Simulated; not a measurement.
# MoS2: a S vacancy, part 3 of 4

Aim: put a S vacancy into a supercell of MoS2, relax it, and see where its spin, its levels and any extra charge sit.

DFT PBE, scalar-relativistic, plane waves, PAW.

### 5 Energy-resolved densities of the defect cell

Input file input.yaml:

```yaml
crystal:
  lattice:
    - [9.553624, 0.0, 0.0]
    - [-4.776812, 8.273681, 0.0]
    - [0.0, 0.0, 21.670535]
  atoms:
    - { symbol: Mo, position: [0.2197024799, 0.1130935074, 0.1684552347] }
    - { symbol: Mo, position: [0.219684629, 0.4390469123, 0.1684735523] }
    - { symbol: Mo, position: [0.2222139739, 0.777356339, 0.1712589866] }
    - { symbol: Mo, position: [0.5554414432, 0.1105629912, 0.1712506739] }
    - { symbol: Mo, position: [0.5522246788, 0.4423600776, 0.1696376167] }
    - { symbol: Mo, position: [0.5554117853, 0.7773181923, 0.1712463051] }
    - { symbol: Mo, position: [0.8936710636, 0.1130656004, 0.168479957] }
    - { symbol: Mo, position: [0.8904559076, 0.4423555269, 0.1696487292] }
    - { symbol: Mo, position: [0.8904519189, 0.7806030667, 0.1696442558] }
    - { symbol: Mo, position: [0.1111069105, 0.2219984095, 0.8307456968] }
    - { symbol: Mo, position: [0.1111102576, 0.5553294796, 0.8307378872] }
    - { symbol: Mo, position: [0.1111085441, 0.8886685025, 0.8307372656] }
    - { symbol: Mo, position: [0.4444360074, 0.221996699, 0.8307368023] }
    - { symbol: Mo, position: [0.4444369741, 0.5553295261, 0.830736916] }
    - { symbol: Mo, position: [0.4444398949, 0.8886649402, 0.8307367084] }
    - { symbol: Mo, position: [0.7777766851, 0.2219982471, 0.8307359499] }
    - { symbol: Mo, position: [0.7777755689, 0.5553331069, 0.8307319654] }
    - { symbol: Mo, position: [0.7777762458, 0.888670099, 0.8307359485] }
    - { symbol: S, position: [0.1102289988, 0.5476592369, 0.2419396969] }
    - { symbol: S, position: [0.1102355253, 0.895094191, 0.2419186179] }
    - { symbol: S, position: [0.4377456152, 0.2225642812, 0.2419131729] }
    - { symbol: S, position: [0.4377015483, 0.5476100947, 0.2419198682] }
    - { symbol: S, position: [0.4443542174, 0.8883979337, 0.2436567631] }
    - { symbol: S, position: [0.7850930062, 0.2225448965, 0.2419148927] }
    - { symbol: S, position: [0.7777195567, 0.5551214646, 0.2410300262] }
    - { symbol: S, position: [0.7850763737, 0.8950028274, 0.2419197621] }
    - { symbol: S, position: [0.2222193078, 0.110882786, 0.9028578209] }
    - { symbol: S, position: [0.2222236864, 0.4442246708, 0.9028584362] }
    - { symbol: S, position: [0.2222185201, 0.7775534026, 0.9028541343] }
    - { symbol: S, position: [0.5555524221, 0.1108896362, 0.9028524779] }
    - { symbol: S, position: [0.5555608039, 0.4442248436, 0.9028518723] }
    - { symbol: S, position: [0.5555532928, 0.7775552313, 0.9028525496] }
    - { symbol: S, position: [0.8888758307, 0.1108852502, 0.9028568976] }
    - { symbol: S, position: [0.8888823356, 0.4442243399, 0.9028518291] }
    - { symbol: S, position: [0.8888801401, 0.7775490272, 0.9028516386] }
    - { symbol: S, position: [0.1109644065, 0.22171569, 0.0965155602] }
    - { symbol: S, position: [0.1140970842, 0.5561112284, 0.0977909922] }
    - { symbol: S, position: [0.114072091, 0.8904451944, 0.0977713881] }
    - { symbol: S, position: [0.4423382025, 0.2187099356, 0.0977722422] }
    - { symbol: S, position: [0.442275578, 0.5560380316, 0.097776688] }
    - { symbol: S, position: [0.4443396956, 0.8883953151, 0.0998012074] }
    - { symbol: S, position: [0.7767040281, 0.2187291149, 0.0977808302] }
    - { symbol: S, position: [0.7777391537, 0.5551243754, 0.0983219317] }
    - { symbol: S, position: [0.7766571607, 0.8904409105, 0.0977739433] }
    - { symbol: S, position: [0.2222119151, 0.1108905988, 0.7586261473] }
    - { symbol: S, position: [0.2222140429, 0.4442107956, 0.7586265305] }
    - { symbol: S, position: [0.2222184932, 0.7775525134, 0.7586253101] }
    - { symbol: S, position: [0.555549556, 0.1108865784, 0.7586241122] }
    - { symbol: S, position: [0.555545482, 0.444217542, 0.7586224032] }
    - { symbol: S, position: [0.5555502466, 0.7775543559, 0.7586240191] }
    - { symbol: S, position: [0.8888952817, 0.1108938233, 0.7586249573] }
    - { symbol: S, position: [0.8888925848, 0.4442200849, 0.7586220125] }
    - { symbol: S, position: [0.8888901227, 0.7775621561, 0.7586217323] }
magnetization:
  spin_polarized: true
basis:
  ecutwfc: 420
  fft_grid_basis: typed
kpoints:
  mp_grid: { grid: [3, 3, 1] }
hamiltonian:
  xc: pbe
  pseudopotentials: { kind: paw }
scf:
  occupations: { method: gaussian, width: 0.05 }
  n_extra_bands: 19
output:
  forces: true
  stress: false
  eigenvalues: true
  bader: false
  write_density: false
  volumetric_format: npy
  populations: true
  band_densities:
    - { e_range: [-1.03, -0.42] }
    - { e_range: [0.43, 1.04] }
    - { e_range: [0.41, 0.73] }
  dos:
    e_range: [-30, 8]
    de: 0.02
    method: { smearing: { sigma: 0.03, scheme: gaussian } }
    projected: { site_lists: { Mo: [Mo], S: [S] } }
checkpoint:
  read: start.run
  write: ck
  compress: false
  write_wavefunctions: false
  write_every: 100000
```

Launch:

```
$ dft run input.yaml --threads 8 --pin off --max-ram 16384MiB --backend cpu --events-out ev --progress --plain --runs-dir out
```

The program printed, shortened:

```text
Warning: checkpoint.read: spin seed differs: saved 9db6173089f1…, current bb842403ecc0…; the loaded state replaces the seed-built initial guess (but the starting_ns of a DFT+U solve that opens without the state's occupation matrices), so the run may converge into the producing seed's [...]
Warning: RAYON_NUM_THREADS=8 ignored (pool sized by the plan → 8); use --threads N
scf.n_extra_bands = 19 over 231 filled bands (N_el = 462.0): the run solves 250 bands
[...]
Pseudopotentials: kind: paw
Pseudopotential: Mo, paw, valence charge 14, recommended cutoff 420 eV (normal), Mo.paw
[...]
    45      S      6.0671     0.0000
    46      S      6.0672     0.0000
    47      S      6.0672     0.0000
    48      S      6.0672     0.0000
    49      S      6.0672     0.0000
    50      S      6.0672     0.0000
    51      S      6.0672     0.0000
    52      S      6.0672     0.0000
  spilling = 0.007832 (of n_electrons = 462.000000)
--- Band densities, each state counted as filled ---
  window                                       electrons  max residual (eV)  cut levels
  e_range: [-1.03, -0.42]            6.111111 + 6.111111             4.8e-6           0
  e_range: [0.43, 1.04]              2.222222 + 2.222222             2.7e-6           0
  e_range: [0.41, 0.73]              2.000000 + 2.000000             2.7e-6           0
```

It took 18 min on 8 threads of Arm Neoverse V2, shared host; peak memory 13 GiB.

A state near the Fermi level.

Its character is Mo 4d (75 %) and S 3p (25 %). The window holds 4 spin-orbitals, empty. The perfect supercell's gap is 1.2 eV at this level.

(Part 3 of 4 ends here.)
